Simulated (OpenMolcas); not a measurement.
# Os⁵⁺ among point charges: CASSCF and CASPT2 levels and susceptibility, part 2 of 2

How does a field of 5 point charges split the states of Os⁵⁺, and what χT follows?

OpenMolcas 26.06; ANO-RCC-VDZP, DKH2, active space 3 electrons in 5 orbitals (5d), orbitals: per spin and parity. Surroundings: 5 point charges of -1.5 e arranged as a trigonal bipyramid (D3h), 2.02 Å from the ion, with the axial distance 2.343 Å. Earlier steps stand in the parts before.

### 6 CASPT2: IPEA 0.25, imaginary shift 0.1 (closed shells correlated: 4f 5s 5p)

File a.inp:

```
>>> COPY JOB001 $Project.JobIph
&CASPT2
Multistate=10 1 2 3 4 5 6 7 8 9 10
NoMult
Frozen=23
IPEA=0.25
Imaginary=0.1
MaxIter=60
WThr=0.0 0.3 0.05
PrWF=0.5
NoMix
>>> COPY JOB002 $Project.JobIph
&CASPT2
Multistate=40 1 2 3 4 5 6 7 8 9 10 11 12 13 14 15 16 17 18 19 20 21 22
23 24 25 26 27 28 29 30 31 32 33 34 35 36 37 38 39 40
NoMult
Frozen=23
IPEA=0.25
Imaginary=0.1
MaxIter=60
WThr=0.0 0.3 0.05
PrWF=0.5
NoMix
```

Run with:

```
> OMP_NUM_THREADS=1 MOLCAS_MEM=1689 MOLCAS_PROJECT=a pymolcas a.inp > a.log
```

Output:

```text
Orbital specifications:
      -----------------------

      Symmetry species                           1
                                                 a
      Frozen orbitals                           23
      Inactive orbitals                         11
      Active orbitals                            5
      Secondary orbitals                        29
      Deleted orbitals                           0
      Number of basis functions                 68
Type of calculation                        SS-CASPT2
      Fock operator                              state-specific
      IPEA shift                                 0.25
      Real shift                                 0.00
      Imaginary shift                            0.10
      The input orbitals will be transformed to quasi-canonical
Reference energy:      -17241.5519540163
      E2 (Non-variational):      -0.6476281331
      Shift correction:          -0.0000790647
      E2 (Variational):          -0.6477071977
      Total energy:          -17242.1996612141
      Residual norm:              0.0000006203
      Reference weight:           0.94216
      Contributions to the CASPT2 correlation energy
      Active & Virtual Only:         -0.0092999519
      One Inactive Excited:          -0.1201434887
      Two Inactive Excited:          -0.5181846925
Reference energy:      -17241.5519540094
      E2 (Non-variational):      -0.6470194261
      Shift correction:          -0.0000783353
      E2 (Variational):          -0.6470977614
      Total energy:          -17242.1990517708
      Residual norm:              0.0000005781
      Reference weight:           0.94237
      Contributions to the CASPT2 correlation energy
      Active & Virtual Only:         -0.0091806644
      One Inactive Excited:          -0.1196785369
      Two Inactive Excited:          -0.5181602248
::    CASPT2 Root  1     Total energy: -17242.19966121
::    CASPT2 Root  2     Total energy: -17242.19905177
::    CASPT2 Root  3     Total energy: -17242.18526166
::    CASPT2 Root  4     Total energy: -17242.18526180
::    CASPT2 Root  5     Total energy: -17242.18431187
::    CASPT2 Root  6     Total energy: -17242.18433581
::    CASPT2 Root  7     Total energy: -17242.17881716
::    CASPT2 Root  8     Total energy: -17242.13523662
::    CASPT2 Root  9     Total energy: -17242.13112332
::    CASPT2 Root 10     Total energy: -17242.13112353
Orbital specifications:
      -----------------------

      Symmetry species                           1
                                                 a
      Frozen orbitals                           23
      Inactive orbitals                         11
      Active orbitals                            5
      Secondary orbitals                        29
      Deleted orbitals                           0
      Number of basis functions                 68
Type of calculation                        SS-CASPT2
      Fock operator                              state-specific
      IPEA shift                                 0.25
      Real shift                                 0.00
      Imaginary shift                            0.10
      The input orbitals will be transformed to quasi-canonical
Reference energy:      -17241.4810404949
      E2 (Non-variational):      -0.6522579538
      Shift correction:          -0.0000905474
      E2 (Variational):          -0.6523485012
      Total energy:          -17242.1333889961
      Residual norm:              0.0000005847
      Reference weight:           0.94060
      Contributions to the CASPT2 correlation energy
      Active & Virtual Only:         -0.0122091568
      One Inactive Excited:          -0.1198450729
      Two Inactive Excited:          -0.5202037242
Reference energy:      -17241.4810404945
      E2 (Non-variational):      -0.6522576463
      Shift correction:          -0.0000905538
      E2 (Variational):          -0.6523482001
      Total energy:          -17242.1333886947
      Residual norm:              0.0000005855
      Reference weight:           0.94060
      Contributions to the CASPT2 correlation energy
      Active & Virtual Only:         -0.0122095502
      One Inactive Excited:          -0.1198443782
      Two Inactive Excited:          -0.5202037179
::    CASPT2 Root  1     Total energy: -17242.13338900
::    CASPT2 Root  2     Total energy: -17242.13338869
::    CASPT2 Root  3     Total energy: -17242.13252364
::    CASPT2 Root  4     Total energy: -17242.13252830
::    CASPT2 Root  5     Total energy: -17242.13330626
::    CASPT2 Root  6     Total energy: -17242.13055747
::    CASPT2 Root  7     Total energy: -17242.13056195
::    CASPT2 Root  8     Total energy: -17242.12251938
::    CASPT2 Root  9     Total energy: -17242.12242255
::    CASPT2 Root 10     Total energy: -17242.11828762
::    CASPT2 Root 11     Total energy: -17242.11302752
::    CASPT2 Root 12     Total energy: -17242.11304385
::    CASPT2 Root 13     Total energy: -17242.11207799
::    CASPT2 Root 14     Total energy: -17242.11225349
::    CASPT2 Root 15     Total energy: -17242.10214928
::    CASPT2 Root 16     Total energy: -17242.10215202
::    CASPT2 Root 17     Total energy: -17242.10605114
::    CASPT2 Root 18     Total energy: -17242.10046754
::    CASPT2 Root 19     Total energy: -17242.10039449
::    CASPT2 Root 20     Total energy: -17242.10560989
::    CASPT2 Root 21     Total energy: -17242.10563176
::    CASPT2 Root 22     Total energy: -17242.09946809
::    CASPT2 Root 23     Total energy: -17242.09946476
::    CASPT2 Root 24     Total energy: -17242.09027513
::    CASPT2 Root 25     Total energy: -17242.09018533
::    CASPT2 Root 26     Total energy: -17242.09545693
::    CASPT2 Root 27     Total energy: -17242.08670006
::    CASPT2 Root 28     Total energy: -17242.08674240
::    CASPT2 Root 29     Total energy: -17242.05534762
::    CASPT2 Root 30     Total energy: -17242.05521300
```

Time for this run: 30 s (1 thread, shared host).

SS-CASPT2: lowest energy less the reference's lowest, -0.6474 hartree; reference weights 0.935 to 0.942.

States without spin-orbit coupling:

| state | degeneracy | E (cm-1) | free-ion L (%) |
| --- | --- | --- | --- |
| 4E | 2 | 0 | F (100) |
| 4E | 2 | 3093 | F (100) |
| 4A2 | 1 | 3297 | F (100) |
| 4A1 | 1 | 3302 | F (100) |
| 4A2 | 1 | 4508 | F (95) |
| 4A2 | 1 | 14073 | P (95) |
| 2E | 2 | 14478 | G (70) |
| 2A1 | 1 | 14496 | G (91) |
| 2E | 2 | 14668 | G (83) |
| 4E | 2 | 14975 | P (100) |
| 2E | 2 | 15099 | G (85) |
| 2A2 | 1 | 16864 | G (100) |
| 2A1 | 1 | 16885 | G (100) |
| 2A2 | 1 | 17793 | H (68) |
| 2E | 2 | 18945 | H (42) |
| 2E | 2 | 19136 | H (69) |
| 2A2 | 1 | 20478 | P (64) |
| 2E | 2 | 20573 | P (70) |
| 2E | 2 | 21334 | H (100) |
| 2A1 | 1 | 21704 | H (100) |
| 2A2 | 1 | 21720 | H (100) |
| 2E | 2 | 21923 | D (89) |
| 2A1 | 1 | 22803 | D (91) |
| 2E | 2 | 23950 | H (83) |

With spin-orbit coupling:

| E (cm-1) | Degeneracy | Label | 2S+1 | g |
| --- | --- | --- | --- | --- |
| 0 | 2 | E3/2 | 4 | 0.00 0.00 1.68 |
| 200 | 2 | E1/2 | 4 | 0.26 1.16 1.16 |
| 6900 | 2 | E1/2 | 4 | 0.00 0.00 5.46 |
| 7310 | 2 | E1/2 | 4 | 1.41 3.38 3.38 |
| 8190 | 2 | E3/2 | 4 | 0.00 0.00 2.38 |
| 12550 | 2 | E1/2 | 4 | 0.02 0.02 8.82 |
| 12980 | 2 | E3/2 | 4 | 0.00 0.00 3.77 |
| 13120 | 2 | E1/2 | 4 | 1.26 4.82 4.82 |
| 13480 | 2 | E1/2 | 4 | 0.02 0.02 5.38 |
| 15300 | 2 | E3/2 | 4 | 0.00 0.00 3.63 |
| 15830 | 2 | E1/2 | 4 | 0.04 0.04 8.01 |
| 16210 | 2 | E1/2 | 4 | 0.04 0.04 6.37 |
| 16250 | 2 | E1/2 | 4 | 0.53 0.53 1.31 |
| 17440 | 2 | E3/2 | 4 | 0.00 0.00 10.91 |
| 17600 | 2 | E1/2 | 4 | 1.62 2.35 2.35 |
| 18030 | 2 | E3/2 | 4 | 0.00 0.00 4.28 |
| 19040 | 2 | E1/2 | 4 | 1.89 2.31 2.31 |
| 24850 | 2 | E1/2 | 2 | 0.00 0.00 6.72 |
| 24950 | 2 | E1/2 | 2 | 1.30 2.86 2.86 |
| 25420 | 2 | E3/2 | 2 | 0.00 0.00 3.69 |
| 26270 | 2 | E1/2 | 2 | 0.02 0.02 5.68 |
| 26460 | 2 | E3/2 | 2 | 0.00 0.00 2.93 |
| 26600 | 2 | E1/2 | 2 | 1.12 4.16 4.16 |
| 26920 | 2 | E1/2 | 2 | 0.01 0.01 4.71 |

Powder χT (cm³ K/mol): 0.09 at 2 K, 0.09 at 5 K, 0.09 at 10 K, 0.09 at 20 K, 0.10 at 50 K, 0.10 at 100 K, 0.11 at 150 K, 0.11 at 200 K, 0.12 at 250 K, 0.12 at 300 K.

### 7 The methods side by side

A. CASSCF
B. SS-CASPT2, IPEA 0.25, imaginary shift 0.1 (closed shells correlated: 4f 5s 5p)

| method | ground state | first state of that spin (cm-1) | first gap with spin-orbit (cm-1) | χT at 300 K |
| --- | --- | --- | --- | --- |
| A | 4E | 4E 3423 | 257.3 | 0.12 |
| B | 4E | 4E 3093 | 204.0 | 0.12 |

### 8 Summary of results

What follows sums up all 2 parts.

| quantity | value |
| --- | --- |
| method | SS-CASPT2, IPEA 0.25, imaginary shift 0.1 (closed shells correlated: 4f 5s 5p) |
| spin-free ground state | 4E, 2-fold in its orbital part |
| first state of the same spin within the active space | 4E at 3090 cm⁻¹ |
| lowest level | 2-fold E3/2, g = 0.00, 0.00, 1.68 |
| next level | 204.0 cm⁻¹ |
| χT at 300 K | 0.12 cm³ K/mol |
| effective moment at 300 K | 0.99 μB |

Cost by method:

| method | time of its own steps | time with the reference |
| --- | --- | --- |
| A. CASSCF | 27 s | 27 s |
| B. SS-CASPT2, IPEA 0.25, imaginary shift 0.1, +4f 5s 5p | 30 s | 57 s |

Times are of one thread on a shared host.

In words: The spin-free ground state (4E) comes to 100 % from free-ion F terms and keeps the highest spin of the shell. χT at 300 K is 0.12, against 1.88 cm³ K/mol for the spin alone, so spin-orbit coupling lowers it. CASPT2 does not keep the components of a term degenerate, and the means are used. The field of point charges can differ much from that of real complexes. This is an electrostatic model: the charges have no orbitals.

Of two timed runs behind this, the shorter took 27 s of wall time and the longer 30 s, on one thread (processor not recorded).
